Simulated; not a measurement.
# IrRh(001) (R-3m bulk, slab 9 Å thick): what a tunnelling microscope would see

The task: relax IrRh(001) (R-3m bulk, slab 9 Å thick) and compute the vacuum tail of its states by energy, as an STM tip samples it.

Computed with an electronic-structure code (DFT PBE, scalar-relativistic, plane waves, PAW, unless a step's input says otherwise).

## (1) The starting structure

It takes space group P-3m1 (No. 164, trigonal). The conventional cell has a = 2.709 Å, b = 2.709 Å, c = 26.836 Å, α = 90.00°, β = 90.00°, γ = 120.00°. Ir (site symmetry 3m) is surrounded by 3 Rh at 2.71 Å and 6 Ir at 2.71 Å. Around Rh (site symmetry 3m) lie 6 Ir at 2.71 Å and 6 Rh at 2.71 Å. Ir (site symmetry -3m) is surrounded by 6 Rh at 2.71 Å and 6 Ir at 2.71 Å.

Coordinates:

```
Ir Rh
1.0
     2.70885    0.00000    0.00000
    -1.35443    2.34593    0.00000
     0.00000    0.00000   26.83598
Ir Rh
3 2
Direct
  0.66667 0.33333 0.33537
  0.33333 0.66667 0.50000
  0.00000 0.00000 0.66463
  0.00000 0.00000 0.41769
  0.66667 0.33333 0.58231
```

Slab cut from the bulk at the bulk's listed lattice constants, lower half held.

## (2) Relaxing the atoms

input.yaml

```yaml
crystal:
  lattice:
    - [2.70885017, 0.0, 0.0]
    - [-1.35442509, 2.34593306, 0.0]
    - [0.0, 0.0, 26.8359822884]
  atoms:
    - { symbol: Ir, position: [0.66666667, 0.33333333, 0.3353706193] }
    - { symbol: Rh, position: [0.0, 0.0, 0.4176853097] }
    - { symbol: Ir, position: [0.33333333, 0.66666667, 0.5] }
    - { symbol: Rh, position: [0.66666667, 0.33333333, 0.5823146903] }
    - { symbol: Ir, position: [0.0, 0.0, 0.6646293807] }
basis:
  ecutwfc: 420.0
  fft_grid_basis: typed
kpoints:
  mp_grid: { grid: [12, 12, 1] }
hamiltonian:
  xc: pbe
  pseudopotentials: { kind: paw }
scf:
  occupations: { method: gaussian, width: 0.1 }
output:
  forces: true
  eigenvalues: true
efield:
  axis: 3
  dipole_correction: true
  ramp_width: 0.04
relax:
  adjacent_minimum: "off"
  f_tol: 0.04
  max_steps: 40
  constraints: [{ sites: [0, 1] }]
```

On the command line:

```
> dft run input.yaml --threads 1 --pin off --max-ram 2211MiB --backend cpu --events-out ev --progress --plain --runs-dir out
```

The program printed, cut to the lines that bear on the results:

```text
Warning: RAYON_NUM_THREADS=1 ignored (pool sized by the plan → 1); use --threads N
[...]
Pseudopotentials: kind: paw
Pseudopotential: Ir, paw, valence charge 17, recommended cutoff 420 eV (normal), Ir.paw
Pseudopotential: Rh, paw, valence charge 17, recommended cutoff 420 eV (normal), Rh.paw
Functional definition: PBE
[...]
Crystal: 5 atoms, lattice volume = 170.537 Å³
Basis set: ecut = 420 eV, 3371 PW (Γ), exchange–correlation on 40×40×360 points (8 copies of the dense FFT grid, shifted against one another)
Bands: 51, of which v1, the nominal top of the filled ones, is band 43 counted from 1 (42 counted from 0)
Symmetry: 6 space group operations
k-points: 19 of 144 (time reversal used)
[...]
SCF iter   1: F=—  HF=-48610.061684 eV  |F-HF|=—  |Δ(HF+E_count)|=         —  Δρ=6.70e-3  dr2=5.18e-1  ethr=1.77e-3  p=0.000 e·Å  D=2.28e-13 V/Å  ΔV_dip=-0.00 eV  dr2_dipole=2.26e-6  V_vac-E_F(+/−)=5.36/5.36 eV  ⟨swp⟩=8.2  Hψ=4362  notcnv=0  defer=4
[...]
relax step   1: F+E_penalty+E_count = -48610.05677971 eV  Δ(F+E_penalty+E_count) = +0.000e0 eV  max|allowed force component| = 2.057e-1 eV/Å  Δτ_max = 0.0000 Å  (6 SCF iters, dr2 threshold 4.00e-5 eV, accepted)
[...]
relax step   2: F+E_penalty+E_count = -48610.05739811 eV  Δ(F+E_penalty+E_count) = -6.184e-4 eV  max|allowed force component| = 1.504e-1 eV/Å  Δτ_max = 0.0411 Å  (5 SCF iters, dr2 threshold 2.65e-6 eV, accepted)
[...]
relax step   3: F+E_penalty+E_count = -48610.05863226 eV  Δ(F+E_penalty+E_count) = -1.234e-3 eV  max|allowed force component| = 3.099e-3 eV/Å  Δτ_max = 0.0198 Å  (6 SCF iters, accepted)
SCF converged after 6 iterations
Free energy (F): -48610.058632 eV
[...]
E sigma→0 (E₀):  -48610.043861 eV
Entropy (-TS):   -0.029543 eV (-5.909 meV/atom)
Fermi energy:    6.718406 eV
Dipole field:    D = 0.000381 V/Å  (p = 0.000359 e·Å, saw-weighted, corrected)
Work function:   Φ+ = 5.5405 eV   Φ− = 5.5507 eV
Levels:          The Fermi level and band energies are counted from a zero that moves with the ramp; work functions are not
[...]
--- Forces (eV/Å), atoms counted from 1 ---
  atom   1  Ir     0.00000000    -0.00000000     0.11960321
  atom   2  Rh    -0.00000000    -0.00000000    -0.11956805
  atom   3  Ir     0.00000000     0.00000000    -0.00309869
  atom   4  Rh     0.00000000     0.00000000     0.00047331
  atom   5  Ir    -0.00000000     0.00000000     0.00263819
[...]
--- Band table (eV; the first three rows and the last of 19) ---
[...]
--- Relaxed structure (3 steps of the walk, 3 accepted, 0 SCFs on fresh bases) ---
  F+E_penalty+E_count = -48610.05863226 eV   max|allowed force component| = 3.099e-3 eV/Å
  atoms:
    - { symbol: Ir, position: [0.6666666666666665, 0.3333333333333335, 0.33537061930000006] }
    - { symbol: Rh, position: [-4.218847481995066e-17, 3.700743422310361e-17, 0.41768530970000006] }
    - { symbol: Ir, position: [0.3333333333333333, 0.6666666666666669, 0.5003623978602784] }
    - { symbol: Rh, position: [0.6666666666666665, 0.3333333333333335, 0.5831107246835803] }
    - { symbol: Ir, position: [-4.222542508513268e-17, 3.702095895909133e-17, 0.6648678406644236] }
```

Run time: 54 s. Hardware: 1 thread of Arm Neoverse V1, shared host; peak memory 0.44 GiB.

Relaxation path:

```
step  energy from step 1 (eV/cell)  largest force component (eV/Å)
   1                        0.0000                          0.2057
   2                       -0.0006                          0.1504
   3                       -0.0019                          0.0031
```

Step 1 is the start.

A dipole layer in the vacuum cancels the field that periodic copies would set up if the slab's two faces differ.

Atoms 1, 2, counted from 1, stay fixed.

Read from this run: work function 5.54 eV.

## (3) Densities by energy window

The windows are in eV from the zero of bias; a denser mesh resolves them.

input.yaml

```yaml
crystal:
  lattice:
    - [2.70885017, 0.0, 0.0]
    - [-1.35442509, 2.34593306, 0.0]
    - [0.0, 0.0, 26.8359822884]
  atoms:
    - { symbol: Ir, position: [0.6666666671, 0.3333333341, 0.3353706193] }
    - { symbol: Rh, position: [0.0, 0.0, 0.4176853097] }
    - { symbol: Ir, position: [0.3333333341, 0.666666667, 0.5003623979] }
    - { symbol: Rh, position: [0.6666666671, 0.3333333341, 0.5831107247] }
    - { symbol: Ir, position: [0.0, 0.0, 0.6648678407] }
basis:
  ecutwfc: 420.0
  fft_grid_basis: typed
kpoints:
  mp_grid: { grid: [24, 24, 1] }
hamiltonian:
  xc: pbe
  pseudopotentials: { kind: paw }
scf:
  occupations: { method: gaussian, width: 0.1 }
output:
  forces: true
  eigenvalues: true
  band_densities:
    - { e_range: [-2.0, -1.0] }
    - { e_range: [-1.0, -0.5] }
    - { e_range: [-0.5, -0.25] }
    - { e_range: [-0.25, 0.0] }
    - { e_range: [0.0, 0.25] }
    - { e_range: [0.25, 0.5] }
    - { e_range: [0.5, 1.0] }
    - { e_range: [1.0, 1.5] }
  band_residual_tolerance: 1.0e-05
  write_potential: true
  elf: true
  write_density: true
  volumetric_format: npy
efield:
  axis: 3
  dipole_correction: true
  ramp_width: 0.04
checkpoint:
  read: start.run
  write: ck
  compress: false
  write_wavefunctions: false
  write_every: 100000
```

On the command line:

```
> dft run input.yaml --threads 1 --pin off --max-ram 2211MiB --backend cpu --events-out ev --progress --plain --runs-dir out
```

The program printed:

```text
Warning: RAYON_NUM_THREADS=1 ignored (pool sized by the plan → 1); use --threads N
Engine: dft, aarch64-unknown-linux-gnu
[... 4 set-up lines as earlier in the session ...]
  parameter kappa = 0.804
  parameter beta = 0.06672455060314922
  exchange = pbe_x(kappa = kappa, mu = beta*pi^2/3)
  correlation = pbe_c(beta = beta)
Crystal: 5 atoms, lattice volume = 170.537 Å³
Basis set: ecut = 420 eV, 3371 PW (Γ), exchange–correlation on 40×40×360 points (8 copies of the dense FFT grid, shifted against one another)
Bands: 51, of which v1, the nominal top of the filled ones, is band 43 counted from 1 (42 counted from 0)
[... 1 set-up line as earlier in the session ...]
Space group: P3m1 (ITA 156), of the structure as read, at distance tolerance 5.5e-5 Å
k-points: 61 of 576 (time reversal used)
Non-local potential: Ir, projectors of the file, l = 0: 3, l = 1: 2, l = 2: 2, l = 3: 1
Non-local potential: Rh, projectors of the file, l = 0: 3, l = 1: 2, l = 2: 2, l = 3: 1
PAW form: soft (Blöchl's): semilocal exchange-correlation on the pseudo side does not see the compensation charge
PAW one-centre angular grid: Ir, 590 points (default); XC on 64 Gauss nodes
PAW one-centre angular grid: Rh, 590 points (default); XC on 64 Gauss nodes
Initial density: read from a saved state, or passed on in memory by an earlier SCF of this step, an earlier step, the calling program or the single point that the run made first
Stability of the state it starts from, as read at its close in the unpolarized treatment: not read negative (Ritz values of 1 − χ₀K, real part plus size of imaginary part, from 1.1 to 1.6, by its mixing steps under the symmetry group of the SCF that read it)
Initial wavefunctions: pseudopotential atomic-orbital guess
Functional: x = pbe(κ = 0.804, μ = 0.2195149727645171), c = pbe(β = 0.06672455060314922)
iter 1 solved again at ethr=4.51e-5 eV; its pass at ethr=3.10e-3 eV (dr2=3.84e-2 eV) is discarded
SCF iter   1: F=—  HF=-48610.056198 eV  |F-HF|=—  |Δ(HF+E_count)|=         —  Δρ=2.69e-3  dr2=3.60e-2  ethr=4.51e-5  p=0.000 e·Å  D=2.65e-4 V/Å  ΔV_dip=-0.01 eV  dr2_dipole=8.52e-7  V_vac-E_F(+/−)=5.56/5.57 eV  ⟨swp⟩=2.5  Hψ=19068  notcnv=0
efield: sawtooth ramp at fractional position 0.9800 (handed on by an earlier solve), width 0.0400; the density the first Hamiltonian is built on has a dipole p = 0.000 e·Å; the dipole correction subtracts the counter field D = 2.65e-4 V/Å, which shifts the + side's vacuum level by -0.01 eV against the − side's; the planar-averaged density in the ramp window peaks in size at 2.3e-6 e/Å³
preconditioner: auto → LDOS  [metal: Δε(μ)=0.005 eV  Ē_g=5.947 eV  σ=0.100 eV  W_gap=0.03  n_scr=20 (ndim 8)  ℏωp=19.1 eV  f_vac=0.537  D(μ)=7.34/eV (n_scr^D=64)  β→1.0]
SCF iter   2: F=—  HF=-48610.054543 eV  |F-HF|=—  |Δ(HF+E_count)|=   1.65e-3  Δρ=1.46e-3  dr2=3.85e-3  ethr=4.23e-5  p=0.000 e·Å  D=2.31e-4 V/Å  ΔV_dip=-0.01 eV  dr2_dipole=3.19e-8  V_vac-E_F(+/−)=5.53/5.54 eV  ⟨swp⟩=1.1  Hψ=3326  notcnv=0
SCF iter   3: F=—  HF=-48610.054141 eV  |F-HF|=—  |Δ(HF+E_count)|=   4.02e-4  Δρ=1.99e-4  dr2=1.79e-4  ethr=4.53e-6  p=0.000 e·Å  D=2.62e-4 V/Å  ΔV_dip=-0.01 eV  dr2_dipole=6.26e-7  V_vac-E_F(+/−)=5.54/5.55 eV  ⟨swp⟩=1.8  Hψ=4192  notcnv=0
SCF iter   4: F=—  HF=-48610.054151 eV  |F-HF|=—  |Δ(HF+E_count)|=   9.31e-6  Δρ=8.15e-5  dr2=1.77e-5  ethr=2.10e-7  p=0.000 e·Å  D=2.59e-4 V/Å  ΔV_dip=-0.01 eV  dr2_dipole=4.74e-9  V_vac-E_F(+/−)=5.54/5.55 eV  ⟨swp⟩=2.1  Hψ=4828  notcnv=0
SCF iter   5: F=—  HF=-48610.054094 eV  |F-HF|=—  |Δ(HF+E_count)|=   5.65e-5  Δρ=2.33e-5  dr2=3.20e-6  ethr=2.08e-8  p=0.000 e·Å  D=2.62e-4 V/Å  ΔV_dip=-0.01 eV  dr2_dipole=7.98e-9  V_vac-E_F(+/−)=5.54/5.55 eV  ⟨swp⟩=2.8  Hψ=5411  notcnv=0
SCF iter   6: F=—  HF=-48610.054095 eV  |F-HF|=—  |Δ(HF+E_count)|=   7.77e-7  Δρ=1.03e-5  dr2=7.35e-7  ethr=3.77e-9  p=0.000 e·Å  D=2.63e-4 V/Å  ΔV_dip=-0.01 eV  dr2_dipole=3.94e-10  V_vac-E_F(+/−)=5.54/5.55 eV  ⟨swp⟩=2.0  Hψ=4633  notcnv=0
SCF iter   7: F=-48610.054095 eV  HF=-48610.054095 eV  |F-HF|=3.30e-8  |Δ(HF+E_count)|=   2.31e-7  Δρ=3.98e-6  dr2=6.66e-8  ethr=1.18e-10  p=0.000 e·Å  D=2.64e-4 V/Å  ΔV_dip=-0.01 eV  dr2_dipole=2.87e-10  V_vac-E_F(+/−)=5.54/5.55 eV  ⟨swp⟩=18.9  Hψ=29030  notcnv=0
SCF 1 converged in 7 iterations: F = -48610.054095 eV  dr2 = 6.66e-8
NSCF: frozen V_eff on 34 k-points
efield: sawtooth ramp at fractional position 0.9800 (kept from the solve that this one continues, or follows in the run), width 0.0400; the density the first Hamiltonian is built on has a dipole p = 0.000 e·Å; the dipole correction subtracts the counter field D = 2.64e-4 V/Å, which shifts the + side's vacuum level by -0.01 eV against the − side's; the planar-averaged density in the ramp window peaks in size at 2.4e-6 e/Å³
WARN: The output density's exchange-correlation potential varies sharply where the density is thin. Do not read a vacuum level from v_tot or v_xc, or from such a field of the output density. On a cell that repeats whose density bears no net charge and no dipole along the vacuum's axis use v_es (v_loc + v_h of the components); under efield.dipole_correction with no amplitude use v_es + v_field, which holds any external_charges[].barrier, or the levels of the report's work_function block, which leave it out; under a non-zero efield.amplitude the vacuum is tilted and has no level; on a cell that repeats and bears such a dipole with no correction it is tilted too, and efield.dipole_correction with no amplitude gives each side of its ramp a level where efield: is served; in a cell that repeats whose density bears a net charge (total_charge, or a fill off its count) it is curved and has none; of a slab under crystal.periodic whose density bears no net charge use v_es, which has a level on each side, short of where the two are joined; of another it falls or rises all the way out and has none; of a slab beside external_charges read slab_vacuum_level instead, which it has where they leave it neutral. The grid or the basis barely resolves most such structure, and the values can differ between equally converged runs; as a rule a tighter scf.convergence.dr2_threshold does not remove it. Where the density itself ripples (under the LDA too) a higher basis.ecutwfc lessens it. The files hold the spikes' plane waves up to the density's cutoff. Files: v_tot_of_output_density and the like, and their columns of v_z.tsv (output.write_potential); v_xc_of_output_density and the like, and their columns of v_comp_z.tsv (output.write_potential_components). Measured: with its Gaussian average of σ = 0.25 Å subtracted twice, the exchange-correlation potential is over 0.1 eV at 42 of the grid points where the equally averaged density (valence and model cores) is under 1e-3 e/Å³, and 0.292 eV at the most among them, at an averaged density of 6.0e-9 e/Å³. The input density's (outcome.potential() and, of a run that writes arrays, v_tot and v_xc) is over 0.1 eV, so measured, at 84 points of its own thin density, 0.119 eV at the most. See output.write_potential in the manual, Limitations
SCF converged after 7 iterations
Free energy (F): -48610.054095 eV
Harris-Foulkes:  -48610.054095 eV  (|F-HF|=3.30e-8)
Internal energy: -48610.017552 eV  (E = F + TS)
E sigma→0 (E₀):  -48610.035823 eV
Entropy (-TS):   -0.036543 eV (-7.309 meV/atom)
Fermi energy:    6.713201 eV
Dipole field:    D = 0.000239 V/Å  (p = 0.000225 e·Å, saw-weighted, corrected)
Work function:   Φ+ = 5.5397 eV   Φ− = 5.5461 eV
Levels:          The Fermi level and band energies are counted from a zero that moves with the ramp; work functions are not
--- Per-component energies (eV) ---
  E_band       = -1895.377358
  E_kinetic    = 3008.168527
  E_local      = -168315.329886  (includes V_loc(G=0)·N_el)
  E_nonlocal   = 928.193899
  E_hartree    = 82586.749874
  E_xc         = -1243.951842
  E_vxc        = -1452.267585  (∫ρ·V_xc dr)
  E_paw        = -34843.814857  (= ΣΔE_a)
  E_vpaw       = -1237.581916  (= ΣTr[D̂ρ^β])
  E_aug_tail   = 0.001888  (compensation charges beyond the density's cutoff)
  E_efield     = 0.000000  (sawtooth field / dipole correction)
  E_vefield    = -0.000152  (∫n·V_field dr)
  E_ewald      = 69269.964846
  E_smearing   = -0.036543  (= −TS)
  E_closure    = -0.000000  (closes the sum)
  Σ components = -48610.054095   (vs F -48610.054095, Δ=0.00e0)
--- Forces (eV/Å), atoms counted from 1 ---
  atom   1  Ir    -0.00000000     0.00000000     0.17302004
  atom   2  Rh    -0.00000000    -0.00000000    -0.17704938
  atom   3  Ir     0.00000000     0.00000000    -0.00315113
  atom   4  Rh     0.00000000     0.00000000     0.05768397
  atom   5  Ir    -0.00000000     0.00000000    -0.05050170
  max |Σ_I F_I| component: 1.81e-6 eV/Å
--- Band table (eV; the first three rows and the last of 61) ---
  k-point 0: bands = ["-85.9081", "-85.4819", "-85.4665", "-72.2344", "-72.2223", "-42.8091", "-42.4688", "-42.4688", "-42.2661", "-42.2450", "-42.0831", "-42.0831", "-42.0681", "-42.0681", "-40.1549", "-40.1228", "-39.8122", "-39.8122", "-39.8012", "-39.8012", "-2.6435", "-1.6230", "-1.3161", "0.0979", "0.3434", "3.0991", "3.2267", "3.2757", "3.2757", "3.5265", "3.5811", "3.5811", "3.7327", "3.7327", "3.9034", "3.9034", "3.9264", "3.9264", "4.6269", "5.6423", "5.6423", "5.6622", "5.6622", "6.4500", "6.4500", "6.5601", "7.1032", "7.1032", "7.2106", "7.4470", "7.4470"]
  k-point 1: bands = ["-85.9074", "-85.4811", "-85.4657", "-72.2333", "-72.2211", "-42.8075", "-42.4797", "-42.4714", "-42.2645", "-42.2435", "-42.0939", "-42.0857", "-42.0788", "-42.0706", "-40.1537", "-40.1221", "-39.8211", "-39.8143", "-39.8101", "-39.8034", "-2.5752", "-1.5543", "-1.2446", "0.1529", "0.3999", "3.0488", "3.1166", "3.2808", "3.3257", "3.5071", "3.5867", "3.6159", "3.7021", "3.7803", "3.8735", "3.9312", "3.9485", "3.9783", "4.5224", "5.5348", "5.5419", "5.7241", "5.7261", "6.2107", "6.4538", "6.5308", "6.7085", "7.1011", "7.4481", "7.4903", "8.0773"]
  k-point 2: bands = ["-85.9051", "-85.4789", "-85.4635", "-72.2299", "-72.2178", "-42.8026", "-42.5116", "-42.4790", "-42.2601", "-42.2390", "-42.1253", "-42.1103", "-42.0932", "-42.0782", "-40.1501", "-40.1201", "-39.8472", "-39.8362", "-39.8206", "-39.8097", "-2.3742", "-1.3532", "-1.0355", "0.3127", "0.5634", "2.8792", "2.9471", "3.1707", "3.4709", "3.4748", "3.5381", "3.6315", "3.7165", "3.7972", "3.9200", "3.9565", "4.0761", "4.1360", "4.2791", "5.3702", "5.4150", "5.7539", "5.7566", "5.7775", "6.0572", "6.4610", "6.9520", "7.0945", "7.4519", "8.0778", "8.8543"]
  k-point 60: bands = ["-85.8573", "-85.4311", "-85.4157", "-72.1575", "-72.1454", "-42.9029", "-42.9029", "-42.6999", "-42.5161", "-42.5110", "-42.5004", "-42.4958", "-42.1633", "-42.1430", "-40.1732", "-40.1697", "-40.1591", "-40.1586", "-40.0864", "-40.0704", "1.3480", "1.3541", "1.3744", "1.8522", "1.8719", "1.8840", "2.1977", "2.5445", "2.5821", "3.1861", "3.2000", "3.3249", "3.8336", "3.8817", "3.8994", "3.9343", "5.1864", "5.1974", "5.4742", "5.6480", "6.7210", "6.7240", "7.0586", "7.0594", "7.1733", "12.4088", "12.6825", "12.6914", "13.9572", "14.1461", "14.1510"]
--- Band densities, each state counted as filled ---
  window                                       electrons  max residual (eV)  cut levels
  e_range: [-2, -1]                             6.364583             3.5e-9           0
  e_range: [-1, -0.5]                           3.447917             3.4e-9           0
  e_range: [-0.5, -0.25]                        1.225694             1.9e-6           0
  e_range: [-0.25, 0]                           1.951389             2.1e-6           0
  e_range: [0, 0.25]                            1.326389             4.8e-6           0
  e_range: [0.25, 0.5]                          1.937500             3.6e-6           0
  e_range: [0.5, 1]                             4.121528             3.5e-6           0
  e_range: [1, 1.5]                             0.937500             4.0e-6           0
```

Run time: 2.4 min. Hardware: 1 thread of Arm Neoverse V1, shared host; peak memory 0.64 GiB.

Read from this run: work function 5.54 eV.

band_densities.tsv:

```
# window	n_electrons	max_residual_ev	n_cut_levels
# fermi_ev = 6.713201
# range_zeros_ev = 6.713201
# range_zeros_ev: from where a range's energies are measured, in spin up and in spin down where the run solves two channels
e_range_-2_-1	6.364583	3.472e-9	0
e_range_-1_-0.5	3.447917	3.427e-9	0
e_range_-0.5_-0.25	1.225694	1.896e-6	0
e_range_-0.25_0	1.951389	2.094e-6	0
e_range_0_0.25	1.326389	4.762e-6	0
e_range_0.25_0.5	1.937500	3.645e-6	0
e_range_0.5_1	4.121528	3.492e-6	0
e_range_1_1.5	0.937500	4.047e-6	0
```

## (4) STM images

Simulated STM (Tersoff–Hamann, s-wave tip, no tip–sample forces).

Images at several biases, each described by its contrast.

```tsv
bias	height (Å)	bright/dark	brightest over
−2.00 V	3.0	1.2	top Ir atoms
−1.00 V	3.0	1.2	top Ir atoms
−0.50 V	3.0	1.4	top Ir atoms
−0.25 V	3.0	1.4	top Ir atoms
+0.25 V	3.0	1.8	top Ir atoms
+0.50 V	3.0	1.7	top Ir atoms
+1.00 V	3.0	1.6	top Ir atoms
+1.50 V	3.0	1.4	top Ir atoms
```

The slab has states at the Fermi level, though not all of them need reach the top face. Its work function (top face) is 5.54 eV.

Constant-current image at a set point of 9.0 × 10⁻⁶ e/Å³, bias −0.25 V (filled states), over one surface cell. Columns run along a, rows up along b; exposed atoms at Ir (0.00, 1.00), Rh (0.67, 0.33).

Ten even steps from '0' (0.00 pm) to '9' (3.66 pm):
```
98753211235789
87542101245788
65421001245677
43210001234555
32100001233443
11000001122222
11111111111111
12222211100011
33443321000012
45554321000123
67765421001245
88875421112457
99875321123578
99864311134689
```

The brightest spots lie over the top Ir atoms; the darkest points are over hollow sites. The corrugation is 4 pm at a mean tip height of 4.0 Å. So weak a contrast depends on the k-mesh and on the tip.

Constant-current image at a set point of 4.6 × 10⁻⁶ e/Å³, bias +0.25 V (empty states), over one surface cell. Columns run along a, rows up along b; exposed atoms at Ir (0.00, 1.00), Rh (0.67, 0.33).

Values in pm, 14 rows by 14 columns:
```
7.78 7.19 6.10 4.65 3.11 1.79 1.02 1.02 1.79 3.11 4.65 6.10 7.19 7.78
6.91 6.10 4.87 3.43 2.04 1.03 0.66 1.03 2.04 3.43 4.87 6.10 6.91 7.19
5.59 4.65 3.43 2.13 1.04 0.40 0.40 1.04 2.13 3.43 4.65 5.59 6.09 6.09
4.03 3.11 2.04 1.04 0.31 0.05 0.31 1.04 2.04 3.11 4.03 4.65 4.86 4.65
2.52 1.79 1.03 0.40 0.05 0.05 0.40 1.03 1.79 2.52 3.10 3.41 3.41 3.10
1.42 1.02 0.66 0.40 0.31 0.40 0.66 1.02 1.42 1.78 2.02 2.11 2.02 1.78
1.01 1.02 1.03 1.04 1.04 1.03 1.02 1.01 1.00 1.00 1.00 1.00 1.00 1.00
1.42 1.79 2.04 2.13 2.04 1.79 1.42 1.00 0.63 0.36 0.27 0.36 0.63 1.00
2.52 3.11 3.43 3.43 3.11 2.52 1.78 1.00 0.36 0.00 0.00 0.36 1.00 1.78
4.03 4.65 4.87 4.65 4.03 3.10 2.02 1.00 0.27 0.00 0.27 1.00 2.02 3.10
5.59 6.10 6.10 5.59 4.65 3.41 2.11 1.00 0.36 0.36 1.00 2.11 3.41 4.65
6.91 7.19 6.91 6.09 4.86 3.41 2.02 1.00 0.63 1.00 2.02 3.41 4.86 6.09
7.78 7.78 7.19 6.09 4.65 3.10 1.78 1.00 1.00 1.78 3.10 4.65 6.09 7.19
8.08 7.78 6.91 5.59 4.03 2.52 1.42 1.01 1.42 2.52 4.03 5.59 6.91 7.78
```

The brightest spots lie over the top Ir atoms; the darkest points are over the Rh atoms about 2.2 Å below the slab's top atoms. The corrugation is 8 pm at a mean tip height of 4.0 Å. So weak a contrast depends on the k-mesh and on the tip.

[end of part 1 of 2]
